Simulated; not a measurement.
# RuRh: what a guessed cell relaxes into, part 2 of 2

The task: take a trial cell of RuRh to zero force and stress.

DFT PBE, scalar-relativistic, plane waves, PAW. Earlier steps stand in the parts before.

### Step 4. Spin check on a coarse mesh

input.yaml

```yaml
crystal:
  lattice:
    - [0.0, 2.7340951176, 2.7340951176]
    - [2.7340951176, 0.0, 2.7340951176]
    - [2.7340951176, 2.7340951176, 0.0]
  atoms:
    - { symbol: Ru, position: [0.0, 0.0, 0.0], spin: 1.0 }
    - { symbol: Rh, position: [0.75, 0.75, 0.75], spin: 1.0 }
basis:
  ecutwfc: 420
kpoints:
  mp_grid: { grid: [6, 6, 6] }
hamiltonian:
  xc: pbe
scf:
  occupations: { method: gaussian, width: 0.1 }
  lower_state_search: "off"
output:
  forces: true
  stress: true
  eigenvalues: true
  populations: true
magnetization:
  spin_polarized: true
```

Launch:

```console
> dft run input.yaml --threads 1 --pin off --max-ram 2560MiB --backend cpu --events-out ev --progress --plain --runs-dir out
```

The program printed:

```text
[... 50 lines left out ...]
SCF 1 converged in 16 iterations: F = -12279.341455 eV  dr2 = 2.20e-12
SCF converged after 16 iterations
Magnetization: 0.0000 μB (16.5000 up, 16.5000 down)
Absolute magnetization: 0.0000 μB (∫|ρ↑−ρ↓|, with the PAW one-centre terms)
Spin contamination: 0.0000 ħ² per cell (⟨S²⟩ above its minimum at these occupations)
Per-site moments (μB) at R_I (Å): [(1.7024265289303478e-7, 0.9767157791343982), (3.521723279132102e-6, 0.9767157791343982)]
Free energy (F): -12279.341455 eV
Harris-Foulkes:  -12279.341455 eV  (|F-HF|=2.36e-11)
Internal energy: -12279.327271 eV  (E = F + TS)
E sigma→0 (E₀):  -12279.334363 eV
Entropy (-TS):   -0.014185 eV (-7.092 meV/atom)
Fermi energy:    14.001684 eV
--- Per-component energies (eV) ---
  E_band       = -433.104961
  E_kinetic    = 1085.833134
  E_local      = -4275.777951  (includes V_loc(G=0)·N_el)
  E_nonlocal   = 701.479382
  E_hartree    = 1532.027392
  E_xc         = -409.296476
  E_vxc        = -513.391642  (∫ρ·V_xc dr)
  E_paw        = -7049.151919  (= ΣΔE_a)
  E_vpaw       = -495.303333  (= ΣTr[D̂ρ^β])
  E_aug_tail   = 0.000677  (compensation charges beyond the density's cutoff)
  E_ewald      = -3864.441509
  E_smearing   = -0.014185  (= −TS)
  E_closure    = 0.000000  (closes the sum)
  Σ components = -12279.341455   (vs F -12279.341455, Δ=0.00e0)
--- Forces (eV/Å), atoms counted from 1 ---
  atom   1  Ru     0.00000000    -0.00000000    -0.00000000
  atom   2  Rh    -0.00000000     0.00000000     0.00000000
  max |Σ_I F_I| component: 6.94e-18 eV/Å
--- Stress (GPa, compression-positive) ---
        0.022890      -0.000000      -0.000000
       -0.000000       0.022890       0.000000
       -0.000000       0.000000       0.022890
  P = ⅓ Tr σ = 0.0229 GPa (0.229 kbar)
--- Band table (eV; the first three rows and the last of 32) ---
  k-point 0 ↑: bands = ["-65.1010", "-58.8463", "-33.0365", "-33.0365", "-33.0365", "-28.8463", "-28.8463", "-28.8463", "8.2682", "9.7458", "9.7458", "10.1870", "10.1870", "10.1870", "12.9088", "12.9088", "12.9088", "14.9559", "14.9559", "26.3269", "26.7648", "26.7648"]
  k-point 1 ↑: bands = ["-65.1000", "-58.8479", "-33.0401", "-33.0401", "-33.0354", "-28.8488", "-28.8419", "-28.8419", "8.7378", "9.5849", "9.5849", "10.1952", "10.4689", "10.4689", "12.6078", "12.8837", "12.8837", "14.9350", "14.9350", "22.9641", "25.3899", "25.7892"]
  k-point 2 ↑: bands = ["-65.0981", "-58.8511", "-33.0473", "-33.0473", "-33.0332", "-28.8535", "-28.8330", "-28.8330", "9.6074", "9.6406", "9.6406", "10.4106", "10.4668", "10.4668", "12.3958", "13.1451", "13.1451", "14.7892", "14.7892", "18.8197", "24.3980", "24.3980"]
  k-point 15 ↓: bands = ["-65.0958", "-58.8549", "-33.0703", "-33.0683", "-33.0025", "-28.8852", "-28.8115", "-28.8080", "9.1179", "9.1262", "10.3788", "10.4961", "11.4005", "11.8914", "11.9322", "12.4459", "15.0866", "15.1786", "16.7341", "16.8958", "17.9733", "18.0913"]
--- Löwdin populations: 2 sites ---
  site symbol       q [e]    m [muB]
     0     Ru     16.0026     0.0000
     1     Rh     16.8522     0.0000
  spilling = 0.004402 (of n_electrons = 33.000000)
```

Run time: 12 s. Hardware: 1 thread of AMD EPYC (Zen 3), shared host; peak memory 0.34 GiB.

Per atom:

| atom | Löwdin electrons |
| --- | --- |
| Ru1 | 16.00 |
| Rh2 | 16.85 |

The same cell is solved with trial moments on Rh and Ru. The largest site moment that stays is 0.00 μB and the cell's total 0.00 μB. The workflow keeps spin only above 0.25 μB on a site, so the next run goes without spin.

### Step 5. Final relaxation

The end of the coarse run is made exact in the group found at a tolerance of 0.06 Å and reduced to its primitive cell.

input.yaml

```yaml
crystal:
  lattice:
    - [0.0, 2.7340951176, 2.7340951176]
    - [2.7340951176, 0.0, 2.7340951176]
    - [2.7340951176, 2.7340951176, 0.0]
  atoms:
    - { symbol: Ru, position: [0.0, 0.0, 0.0] }
    - { symbol: Rh, position: [0.75, 0.75, 0.75] }
basis:
  ecutwfc: 420
kpoints:
  mp_grid: { grid: [18, 18, 18] }
hamiltonian:
  xc: pbe
scf:
  occupations: { method: gaussian, width: 0.1 }
output:
  forces: true
  stress: true
  eigenvalues: true
relax:
  adjacent_minimum: "off"
  f_tol: 0.01
  max_steps: 80
  cell: { stress_tol: 0.05 }
```

Launch:

```console
> dft run input.yaml --threads 1 --pin off --max-ram 2560MiB --backend cpu --events-out ev --progress --plain --runs-dir out
```

The program printed:

```text
Warning: RAYON_NUM_THREADS=1 ignored (pool sized by the plan → 1); use --threads N
[... 9 set-up lines as earlier in the session ...]
Crystal: 2 atoms, lattice volume = 40.876 Å³
Basis set: ecut = 420 eV, 821 PW (Γ), exchange–correlation on 54×54×54 points (8 copies of the dense FFT grid, shifted against one another)
Bands: 21, of which v1, the nominal top of the filled ones, is band 17 counted from 1 (16 counted from 0)
[... 1 set-up line as earlier in the session ...]
Space group: F-43m (ITA 216), of the structure as read, at distance tolerance 3.4e-5 Å
k-points: 195 of 5832 (time reversal used)
[... 8 set-up lines as earlier in the session ...]
SCF iter   1: F=—  HF=-12279.351776 eV  |F-HF|=—  |Δ(HF+E_count)|=         —  Δρ=1.24e-2  dr2=3.06e-2  ethr=1.77e-3  ⟨swp⟩=5.7  Hψ=17680  notcnv=0
preconditioner: auto → LDOS  [metal: Δε(μ)=0.012 eV  Ē_g=6.039 eV  σ=0.100 eV  W_gap=0.07  n_scr=14 (ndim 8)  ℏωp=23.9 eV  f_vac=0.012  D(μ)=1.26/eV (n_scr^D=14)  β→1.0]
SCF iter   2: F=—  HF=-12279.353033 eV  |F-HF|=—  |Δ(HF+E_count)|=   1.26e-3  Δρ=6.73e-3  dr2=1.46e-2  ethr=9.27e-5  ⟨swp⟩=3.0  Hψ=9535  notcnv=0  defer=52
preconditioner: auto → Kerker (q_TF=auto, 2.633 Å⁻¹)  [metal: Δε(μ)=0.019 eV  Ē_g=6.029 eV  σ=0.100 eV  W_gap=0.11  n_scr=14 (ndim 8)  ℏωp=23.9 eV  f_vac=0.004  D(μ)=1.23/eV (n_scr^D=14)  β→0.5]
SCF iter   3: F=—  HF=-12279.349147 eV  |F-HF|=—  |Δ(HF+E_count)|=   3.89e-3  Δρ=1.72e-3  dr2=4.38e-4  ethr=4.42e-5  ⟨swp⟩=2.2  Hψ=6134  notcnv=0  defer=52
SCF iter   4: F=—  HF=-12279.349308 eV  |F-HF|=—  |Δ(HF+E_count)|=   1.61e-4  Δρ=3.55e-4  dr2=5.81e-5  ethr=1.33e-6  ⟨swp⟩=2.5  Hψ=6453  notcnv=0  defer=52
SCF iter   5: F=—  HF=-12279.349316 eV  |F-HF|=—  |Δ(HF+E_count)|=   7.93e-6  Δρ=9.29e-5  dr2=4.91e-6  ethr=1.76e-7  ⟨swp⟩=2.2  Hψ=5806  notcnv=0  defer=51
SCF iter   6: F=—  HF=-12279.349317 eV  |F-HF|=—  |Δ(HF+E_count)|=   2.53e-7  Δρ=2.68e-5  dr2=3.68e-7  ethr=1.49e-8  ⟨swp⟩=2.2  Hψ=5641  notcnv=0  defer=51
SCF iter   7: F=-12279.349317 eV  HF=-12279.349317 eV  |F-HF|=5.40e-8  |Δ(HF+E_count)|=   1.81e-7  Δρ=9.49e-6  dr2=3.89e-8  ethr=3.03e-10  ⟨swp⟩=5.2  Hψ=15551  notcnv=0
SCF 1 converged in 7 iterations: F = -12279.349317 eV  dr2 = 3.89e-8
relax step   1: F+E_penalty+E_count = -12279.34931684 eV  Δ(F+E_penalty+E_count) = +0.000e0 eV  max|allowed force component| = 1.573e-16 eV/Å  Δτ_max = 0.0000 Å  P = -0.014 GPa  Ω = 40.876 Å³  (7 SCF iters, dr2 threshold 1.00e-7 eV, accepted)
[... 1 set-up line as earlier in the session ...]
Initial wavefunctions: pseudopotential atomic-orbital guess (no wavefunctions were taken with the density)
iter 1 solved again at ethr=3.04e-7 eV; its pass at ethr=3.10e-3 eV (dr2=1.00e-4 eV) is discarded
SCF iter   1: F=—  HF=-12279.349320 eV  |F-HF|=—  |Δ(HF+E_count)|=         —  Δρ=9.58e-6  dr2=3.82e-8  ethr=3.04e-7  ⟨swp⟩=3.0  Hψ=28406  notcnv=0
eigensolver tolerance schedule: the retry pair's looser diagonalisation over-reported the residual by 2623.09 of it (diagonalisation noise at 0.35 of the residual, at the tolerance the schedule requests for it); recorded, not acted on — ethr = c·dr2/N_el stays at c = 1.0e-1
preconditioner: auto → Kerker (q_TF=auto, 2.633 Å⁻¹)  [metal: Δε(μ)=0.007 eV  Ē_g=6.032 eV  σ=0.100 eV  W_gap=0.04  n_scr=14 (ndim 8)  ℏωp=23.9 eV  f_vac=0.004  D(μ)=1.24/eV (n_scr^D=14)]
SCF iter   2: F=—  HF=-12279.349317 eV  |F-HF|=—  |Δ(HF+E_count)|=   2.86e-6  Δρ=6.77e-6  dr2=2.16e-8  ethr=1.16e-10  ⟨swp⟩=2.6  Hψ=7106  notcnv=0
SCF iter   3: F=—  HF=-12279.349317 eV  |F-HF|=—  |Δ(HF+E_count)|=   3.22e-8  Δρ=2.08e-6  dr2=2.07e-9  ethr=6.56e-11  ⟨swp⟩=2.0  Hψ=5745  notcnv=0
SCF iter   4: F=—  HF=-12279.349317 eV  |F-HF|=—  |Δ(HF+E_count)|=  5.97e-10  Δρ=6.72e-7  dr2=2.39e-10  ethr=6.26e-12  ⟨swp⟩=2.1  Hψ=5624  notcnv=0
SCF iter   5: F=—  HF=-12279.349317 eV  |F-HF|=—  |Δ(HF+E_count)|=  3.27e-11  Δρ=2.51e-7  dr2=2.73e-11  ethr=1.00e-12  ⟨swp⟩=1.3  Hψ=4145  notcnv=0
SCF iter   6: F=-12279.349317 eV  HF=-12279.349317 eV  |F-HF|=3.64e-12  |Δ(HF+E_count)|=  2.91e-11  Δρ=7.12e-8  dr2=1.96e-12  ethr=1.00e-12  ⟨swp⟩=5.1  Hψ=16439  notcnv=0
SCF 2 converged in 6 iterations: F = -12279.349317 eV  dr2 = 1.96e-12
relax step   2: F+E_penalty+E_count = -12279.34931685 eV  Δ(F+E_penalty+E_count) = -1.060e-8 eV  max|allowed force component| = 1.573e-16 eV/Å  Δτ_max = 0.0000 Å  P = -0.014 GPa  Ω = 40.876 Å³  stress off target by 1.44e-2 GPa  SCF on the basis re-selected at this cell (its energy is not comparable with the rows above)  (6 SCF iters)
basis re-selected at this cell: Δ(F+E_penalty+E_count) = -1.060e-8 eV, ΔP = -0.000 GPa vs the last step (what re-selecting the basis moved, of the pressure what is left beyond the Pulay correction that the steps carried, after the strain that the cell walked since its last selection, with what the two solves' SCF thresholds leave and, on support functions, any second-order correction that the steps lacked; it is no measure of the basis error at this ecutwfc). This SCF's stress stands 1.44e-2 GPa from its target on what of the cell is left free (relax.cell.stress_tol is 5.00e-2 GPa) and its largest allowed force component is 1.57e-16 eV/Å (relax.f_tol is 1.00e-2 eV/Å): within both
SCF converged after 6 iterations
Free energy (F): -12279.349317 eV
Harris-Foulkes:  -12279.349317 eV  (|F-HF|=3.64e-12)
Internal energy: -12279.343141 eV  (E = F + TS)
E sigma→0 (E₀):  -12279.346229 eV
Entropy (-TS):   -0.006176 eV (-3.088 meV/atom)
Fermi energy:    13.979253 eV
--- Per-component energies (eV) ---
  E_band       = -433.006555
  E_kinetic    = 1085.866976
  E_local      = -4275.934840  (includes V_loc(G=0)·N_el)
  E_nonlocal   = 701.480752
  E_hartree    = 1532.144558
  E_xc         = -409.303753
  E_vxc        = -513.401156  (∫ρ·V_xc dr)
  E_paw        = -7049.156003  (= ΣΔE_a)
  E_vpaw       = -495.308113  (= ΣTr[D̂ρ^β])
  E_aug_tail   = 0.000677  (compensation charges beyond the density's cutoff)
  E_ewald      = -3864.441509
  E_smearing   = -0.006176  (= −TS)
  E_closure    = -0.000000  (closes the sum)
  Σ components = -12279.349317   (vs F -12279.349317, Δ=0.00e0)
--- Forces (eV/Å), atoms counted from 1 ---
  atom   1  Ru     0.00000000    -0.00000000     0.00000000
  atom   2  Rh    -0.00000000     0.00000000     0.00000000
  max |Σ_I F_I| component: 1.85e-17 eV/Å
--- Stress (GPa, compression-positive) ---
       -0.014410       0.000000      -0.000000
       -0.000000      -0.014410       0.000000
       -0.000000       0.000000      -0.014410
  P = ⅓ Tr σ = -0.0144 GPa (-0.144 kbar)
--- Band table (eV; the first three rows and the last of 195) ---
  k-point 0: bands = ["-65.0981", "-58.8403", "-33.0337", "-33.0337", "-33.0337", "-28.8408", "-28.8408", "-28.8408", "8.2690", "9.7484", "9.7484", "10.1902", "10.1902", "10.1902", "12.9119", "12.9119", "12.9119", "14.9594", "14.9594", "26.3277", "26.7654"]
  k-point 1: bands = ["-65.0980", "-58.8405", "-33.0341", "-33.0341", "-33.0335", "-28.8411", "-28.8403", "-28.8403", "8.3242", "9.7113", "9.7113", "10.1891", "10.2445", "10.2445", "12.8732", "12.9046", "12.9046", "14.9582", "14.9582", "25.6129", "26.4868"]
  k-point 2: bands = ["-65.0977", "-58.8411", "-33.0353", "-33.0353", "-33.0331", "-28.8419", "-28.8387", "-28.8387", "8.4858", "9.6422", "9.6422", "10.1888", "10.3595", "10.3595", "12.7650", "12.8898", "12.8898", "14.9527", "14.9527", "24.3651", "25.9051"]
  k-point 194: bands = ["-65.0930", "-58.8490", "-33.0681", "-33.0654", "-32.9990", "-28.8785", "-28.8072", "-28.8025", "9.0829", "9.0904", "10.4901", "10.7089", "11.2286", "11.8699", "11.8879", "12.4053", "15.1466", "15.2865", "16.8963", "16.9534", "17.6080"]
--- Relaxed structure (1 steps of the walk, 1 accepted, 1 SCFs on fresh bases) ---
  F+E_penalty+E_count = -12279.34931685 eV   max|allowed force component| = 1.573e-16 eV/Å   (the final SCF, on the basis selected at the relaxed cell)
  cell:  # Å, volume = 40.8762 Å³
    - [0.0, 2.7340951176, 2.7340951176]
    - [2.7340951176, 0.0, 2.7340951176]
    - [2.7340951176, 2.7340951176, 0.0]
  atoms:
    - { symbol: Ru, position: [0.0, 0.0, 0.0] }
    - { symbol: Rh, position: [0.7500000000000001, 0.7500000000000001, 0.7500000000000001] }
```

It took 56 s on 1 thread of AMD EPYC (Zen 3), shared host; peak memory 0.5 GiB.

Step by step:

```
step  E - E(step 1) (eV/cell)  largest force component (eV/Å)  pressure (GPa)  volume (Å³)
   1                   0.0000                          0.0000           -0.01        40.88
   2                   0.0000                          0.0000           -0.01        40.88
```

Step 1 is the start. Step 2 repeats the geometry before it on a plane-wave basis chosen anew for that cell, so its energy need not be comparable with the rows above.

Lengths and angles in the start's conventional setting:

|  | before | after | change |
| --- | --- | --- | --- |
| a (Å) | 5.468 | 5.468 | 0.0 % |
| b (Å) | 5.468 | 5.468 | 0.0 % |
| c (Å) | 5.468 | 5.468 | 0.0 % |
| volume (Å³/atom) | 20.44 | 20.44 | 0.0 % |
| shortest distance (Å) | 2.368 | 2.368 | 0.0 % |
| space group (0.01 Å) | F-43m | F-43m | same |

The run keeps the 24 symmetry operations of the start, so it could not have lowered the symmetry.

### Step 6. Changed: basis.precision f64, eigensolver.kind davidson

Changes to input.yaml since step 5:

```diff
@@ -10,2 +10,3 @@
   ecutwfc: 420
+  precision: f64
 kpoints:
@@ -16,10 +17,6 @@
   occupations: { method: gaussian, width: 0.1 }
+  eigensolver: { kind: davidson }
 output:
   forces: true
+  eigenvalues: true
   stress: true
-  eigenvalues: true
-relax:
-  adjacent_minimum: "off"
-  f_tol: 0.01
-  max_steps: 80
-  cell: { stress_tol: 0.05 }
```

Launch:

```console
> dft run input.yaml --threads 1 --pin off --max-ram 2560MiB --backend cpu --events-out ev --progress --plain --runs-dir out
```

The program printed:

```text
Warning: RAYON_NUM_THREADS=1 ignored (pool sized by the plan → 1); use --threads N
[... 9 set-up lines as earlier in the session ...]
Crystal: 2 atoms, lattice volume = 40.876 Å³
Basis set: ecut = 420 eV, 821 PW (Γ), exchange–correlation on 54×54×54 points (8 copies of the dense FFT grid, shifted against one another)
Bands: 21, of which v1, the nominal top of the filled ones, is band 17 counted from 1 (16 counted from 0)
[... 2 set-up lines as earlier in the session ...]
k-points: 195 of 5832 (time reversal used)
[... 8 set-up lines as earlier in the session ...]
SCF iter   1: F=—  HF=-12279.353169 eV  |F-HF|=—  |Δ(HF+E_count)|=         —  Δρ=1.22e-2  dr2=2.96e-2  ethr=1.77e-3  ⟨swp⟩=7.0  Hψ=16370  notcnv=0
preconditioner: auto → LDOS  [metal: Δε(μ)=0.012 eV  Ē_g=6.039 eV  σ=0.100 eV  W_gap=0.07  n_scr=14 (ndim 8)  ℏωp=23.9 eV  f_vac=0.012  D(μ)=1.26/eV (n_scr^D=14)  β→1.0]
SCF iter   2: F=—  HF=-12279.352480 eV  |F-HF|=—  |Δ(HF+E_count)|=   6.89e-4  Δρ=6.22e-3  dr2=1.26e-2  ethr=8.96e-5  ⟨swp⟩=3.1  Hψ=11096  notcnv=0  defer=6
preconditioner: auto → Kerker (q_TF=auto, 2.633 Å⁻¹)  [metal: Δε(μ)=0.019 eV  Ē_g=6.029 eV  σ=0.100 eV  W_gap=0.11  n_scr=14 (ndim 8)  ℏωp=23.9 eV  f_vac=0.004  D(μ)=1.23/eV (n_scr^D=14)  β→0.5]
iter 3 solved again at ethr=1.22e-6 eV; its pass at ethr=3.83e-5 eV (dr2=4.02e-4 eV) is discarded
SCF iter   3: F=—  HF=-12279.349137 eV  |F-HF|=—  |Δ(HF+E_count)|=   3.34e-3  Δρ=1.64e-3  dr2=3.94e-4  ethr=1.22e-6  ⟨swp⟩=2.0  Hψ=16752  notcnv=0  defer=1
SCF iter   4: F=—  HF=-12279.349303 eV  |F-HF|=—  |Δ(HF+E_count)|=   1.66e-4  Δρ=3.15e-4  dr2=4.32e-5  ethr=1.19e-6  ⟨swp⟩=2.9  Hψ=7646  notcnv=0  defer=1
SCF iter   5: F=—  HF=-12279.349316 eV  |F-HF|=—  |Δ(HF+E_count)|=   1.29e-5  Δρ=8.34e-5  dr2=3.88e-6  ethr=1.31e-7  ⟨swp⟩=3.0  Hψ=8269  notcnv=0  defer=1
SCF iter   6: F=—  HF=-12279.349317 eV  |F-HF|=—  |Δ(HF+E_count)|=   5.27e-7  Δρ=2.21e-5  dr2=2.50e-7  ethr=1.18e-8  ⟨swp⟩=3.0  Hψ=8629  notcnv=0  defer=1
SCF iter   7: F=-12279.349317 eV  HF=-12279.349317 eV  |F-HF|=1.96e-8  |Δ(HF+E_count)|=   2.13e-7  Δρ=6.39e-6  dr2=1.69e-8  ethr=7.57e-10  ⟨swp⟩=3.0  Hψ=8457  notcnv=0  defer=1
SCF 1 converged in 7 iterations: F = -12279.349317 eV  dr2 = 1.69e-8
  Residual-converged pass: ⟨swp⟩=3.0  Hψ=9799  notcnv=0  max |occ|·‖R‖ = 6.5e-6 eV (tolerance 6.7e-6 eV)  dr2=1.71e-8  dr2_onsite=2.59e-10  max |Δocc| = 1.7e-8
SCF converged after 7 iterations
Free energy (F): -12279.349317 eV
Harris-Foulkes:  -12279.349317 eV  (|F-HF|=1.96e-8)
Internal energy: -12279.343141 eV  (E = F + TS)
E sigma→0 (E₀):  -12279.346229 eV
Entropy (-TS):   -0.006176 eV (-3.088 meV/atom)
Fermi energy:    13.979249 eV
--- Per-component energies (eV) ---
  E_band       = -433.006746
  E_kinetic    = 1085.866935
  E_local      = -4275.935294  (includes V_loc(G=0)·N_el)
  E_nonlocal   = 701.480841
  E_hartree    = 1532.144994
  E_xc         = -409.303732
  E_vxc        = -513.401130  (∫ρ·V_xc dr)
  E_paw        = -7049.156054  (= ΣΔE_a)
  E_vpaw       = -495.308187  (= ΣTr[D̂ρ^β])
  E_aug_tail   = 0.000677  (compensation charges beyond the density's cutoff)
  E_ewald      = -3864.441509
  E_smearing   = -0.006176  (= −TS)
  E_closure    = -0.000000  (closes the sum)
  Σ components = -12279.349317   (vs F -12279.349317, Δ=0.00e0)
--- Forces (eV/Å), atoms counted from 1 ---
  atom   1  Ru     0.00000000    -0.00000000     0.00000000
  atom   2  Rh    -0.00000000     0.00000000     0.00000000
  max |Σ_I F_I| component: 1.85e-17 eV/Å
--- Stress (GPa, compression-positive) ---
       -0.014310      -0.000000      -0.000000
       -0.000000      -0.014310       0.000000
       -0.000000       0.000000      -0.014310
  P = ⅓ Tr σ = -0.0143 GPa (-0.143 kbar)
--- Band table (eV; the first three rows and the last of 195) ---
  k-point 0: bands = ["-65.0982", "-58.8403", "-33.0337", "-33.0337", "-33.0337", "-28.8408", "-28.8408", "-28.8408", "8.2690", "9.7484", "9.7484", "10.1902", "10.1902", "10.1902", "12.9119", "12.9119", "12.9119", "14.9594", "14.9594", "26.3276", "26.7654"]
  k-point 1: bands = ["-65.0980", "-58.8405", "-33.0341", "-33.0341", "-33.0335", "-28.8411", "-28.8402", "-28.8402", "8.3242", "9.7113", "9.7113", "10.1891", "10.2445", "10.2445", "12.8732", "12.9046", "12.9046", "14.9582", "14.9582", "25.6129", "26.4867"]
  k-point 2: bands = ["-65.0977", "-58.8411", "-33.0354", "-33.0354", "-33.0331", "-28.8419", "-28.8387", "-28.8387", "8.4858", "9.6422", "9.6422", "10.1888", "10.3595", "10.3595", "12.7650", "12.8898", "12.8898", "14.9527", "14.9527", "24.3651", "25.9050"]
  k-point 194: bands = ["-65.0930", "-58.8490", "-33.0681", "-33.0654", "-32.9991", "-28.8785", "-28.8071", "-28.8024", "9.0829", "9.0904", "10.4900", "10.7089", "11.2286", "11.8699", "11.8879", "12.4053", "15.1466", "15.2865", "16.8963", "16.9534", "17.6080"]
```

Run time: 42 s. Hardware: 1 thread of AMD EPYC (Zen 3), shared host; peak memory 0.41 GiB.

| run | ending | energy change | pressure (GPa) | gap (eV) | force (eV/Å) | cycles | time |
| --- | --- | --- | --- | --- | --- | --- | --- |
| step 5 | converged | 0 | 0.0 | 0.00 | 0.00 | - | 56 s |
| variant | converged | 0.0 meV/atom | 0.0 | 0.00 | 0.00 | 7 | 42 s |

Same state: the changed arithmetic precision and solver leaves the energy within 0.5 meV/atom.

### Step 7. What came out

The summary covers parts 1 to 2. Changes of volume or cell count from the first structure of part 1.

| quantity | value |
| --- | --- |
| symmetry at the end (tolerance 0.05 Å) | space group F-43m (No. 216) |
| conventional cell | a = 5.468 Å, b = 5.468 Å, c = 5.468 Å, α = 90.00°, β = 90.00°, γ = 90.00° |
| volume | 20.44 Å³/atom |
| energy over the elements | +1.12 eV/atom |
| gap on the mesh | none (metal) |

**Reading.** The space group F-43m (No. 216) is kept, and the volume per atom grows by 46.7 % from the first guess. The formation energy is positive, so the separate elements lie lower. No finished test with a distortion of lower symmetry is shown, so the end may be a saddle point. Other magnetic orders were not searched.
